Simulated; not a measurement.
## Molecular dynamics of CeCuGe

Input file:

```yaml
accuracy: low
crystal:
  lattice:
    - [-4.2911, -7.432403, 0.0]
    - [6.43665, -3.716202, 0.0]
    - [0.0, 0.0, 7.8893]
  atoms:
    - { symbol: Ce, position: [0.75, 0.5, 0.0] }
    - { symbol: Ce, position: [0.75, 0.5, 0.5] }
    - { symbol: Cu, position: [0.5, 0.3333333, 0.75] }
    - { symbol: Cu, position: [0.5, 0.6666667, 0.25] }
    - { symbol: Ge, position: [0.5, 0.3333333, 0.25] }
    - { symbol: Ge, position: [0.5, 0.6666667, 0.75] }
    - { symbol: Ce, position: [0.5, 0.0, 0.0] }
    - { symbol: Ce, position: [0.5, 0.0, 0.5] }
    - { symbol: Cu, position: [0.25, 0.8333333, 0.75] }
    - { symbol: Cu, position: [0.25, 0.1666667, 0.25] }
    - { symbol: Ge, position: [0.25, 0.8333333, 0.25] }
    - { symbol: Ge, position: [0.25, 0.1666667, 0.75] }
    - { symbol: Ce, position: [0.25, 0.5, 0.0] }
    - { symbol: Ce, position: [0.25, 0.5, 0.5] }
    - { symbol: Cu, position: [0.0, 0.3333333, 0.75] }
    - { symbol: Cu, position: [0.0, 0.6666667, 0.25] }
    - { symbol: Ge, position: [0.0, 0.3333333, 0.25] }
    - { symbol: Ge, position: [0.0, 0.6666667, 0.75] }
    - { symbol: Ce, position: [0.0, 0.0, 0.0] }
    - { symbol: Ce, position: [0.0, 0.0, 0.5] }
    - { symbol: Cu, position: [0.75, 0.8333333, 0.75] }
    - { symbol: Cu, position: [0.75, 0.1666667, 0.25] }
    - { symbol: Ge, position: [0.75, 0.8333333, 0.25] }
    - { symbol: Ge, position: [0.75, 0.1666667, 0.75] }
basis:
  ecutwfc: 420.0
kpoints:
  mp_grid: { grid: [1, 2, 2] }
hamiltonian:
  xc: pbe
scf:
  occupations: { method: fermi_dirac, width: 0.24 }
  lower_state_search: "off"
md:
  timestep: 2.25
  n_steps: 300
  ensemble: nvt_langevin
  temperature: 2800.0
  initial_velocities: maxwell_boltzmann
  seed: 565960
  friction: 0.005
```

Command:

```bash
$ dft run input.yaml --threads 4 --pin off --max-ram 10240MiB --backend cpu --events-out ev --progress --plain --runs-dir out
```

It starts from an unrelaxed structure (largest force component 0.13 eV/Å).

Output, in part (step lines):

```
md step     0: t =     0.00 fs  T =  2683.3 K  F+E_penalty+E_count = -139983.00155034 eV  E_kin = 8.324344 eV  (11 SCF iters)
md step     1: t =     2.25 fs  T =  2746.8 K  F+E_penalty+E_count = -139982.96484963 eV  E_kin = 8.521183 eV  (10 SCF iters)
md step     2: t =     4.50 fs  T =  2668.8 K  F+E_penalty+E_count = -139982.87133522 eV  E_kin = 8.279242 eV  (10 SCF iters)
md step     3: t =     6.75 fs  T =  2664.1 K  F+E_penalty+E_count = -139982.72405602 eV  E_kin = 8.264523 eV  (10 SCF iters)
md step     4: t =     9.00 fs  T =  2613.4 K  F+E_penalty+E_count = -139982.52203826 eV  E_kin = 8.107475 eV  (10 SCF iters)
md step     5: t =    11.25 fs  T =  2577.0 K  F+E_penalty+E_count = -139982.26573970 eV  E_kin = 7.994341 eV  (8 SCF iters)
md step     6: t =    13.50 fs  T =  2485.6 K  F+E_penalty+E_count = -139981.96218275 eV  E_kin = 7.710909 eV  (8 SCF iters)
md step     7: t =    15.75 fs  T =  2390.1 K  F+E_penalty+E_count = -139981.62142803 eV  E_kin = 7.414516 eV  (8 SCF iters)
[... lines left out ...]
md step   300: t =   675.00 fs  T =  2953.7 K  F+E_penalty+E_count = -139974.80103790 eV  E_kin = 9.162970 eV  (10 SCF iters)
```

The steps, from the saved trajectory:

```csv
time (fs),T (K),potential energy less start (eV)
0,2683,0.000
22.5,2089,2.538
45,1521,5.382
67.5,1353,6.493
90,1400,6.614
112.5,1640,5.861
135,2258,4.916
157.5,2288,5.007
180,2419,5.335
202.5,2566,5.663
225,2273,6.807
247.5,2118,7.611
270,2017,7.630
292.5,2164,7.405
315,2630,7.158
337.5,2272,8.888
360,1999,10.465
382.5,2666,8.574
405,2805,8.262
427.5,2579,7.711
450,2199,8.255
472.5,2948,6.819
495,2579,8.379
517.5,2220,9.506
540,2663,7.851
562.5,2910,7.279
585,3101,7.832
607.5,2692,9.024
630,2088,9.921
652.5,2827,8.822
675,2954,8.201
```

All steps were run. A run of 0.68 ps of so small a system gives no equilibrium averages. Limits of this set-up: coarse k mesh, magnetic elements without spin, low accuracy level.

Mean squared displacements from the first frame to the last, about the centre of mass: Ce 0.25 Å², Cu 0.18 Å², Ge 0.52 Å².

Last frame:

```xyz
24
Lattice="-4.2911 -7.4324 0.0000 6.4367 -3.7162 0.0000 0.0000 0.0000 7.8893" Properties=species:S:1:pos:R:3
Ce 0.662 -7.279 0.266
Ce -0.081 -7.626 4.687
Cu 0.126 -4.803 6.722
Cu 2.539 -6.059 3.073
Ge 0.417 -4.974 2.267
Ge 1.807 -6.079 5.474
Ce -1.584 -3.417 0.845
Ce -1.848 -3.989 4.653
Cu 4.296 -5.546 6.430
Cu 0.625 -2.421 2.578
Ge 4.717 -4.873 2.743
Ge 0.725 -2.123 7.385
Ce 2.846 -3.932 0.766
Ce 2.553 -3.805 4.810
Cu 2.821 -1.367 6.933
Cu 4.398 -2.740 2.428
Ge 2.526 -1.150 1.960
Ge 4.774 -2.937 6.782
Ce 0.395 0.541 1.190
Ce 0.245 -0.294 5.338
Cu 2.589 -8.621 6.514
Cu -1.473 -6.179 2.400
Ge 2.371 -8.805 3.268
Ge -1.709 -6.242 6.915
```

The run took 23 min on 4 threads of INTEL(R) XEON(R) PLATINUM 8581C CPU @ 2.30GHz (Emerald Rapids), on a shared host, peak memory 2.8 GiB.
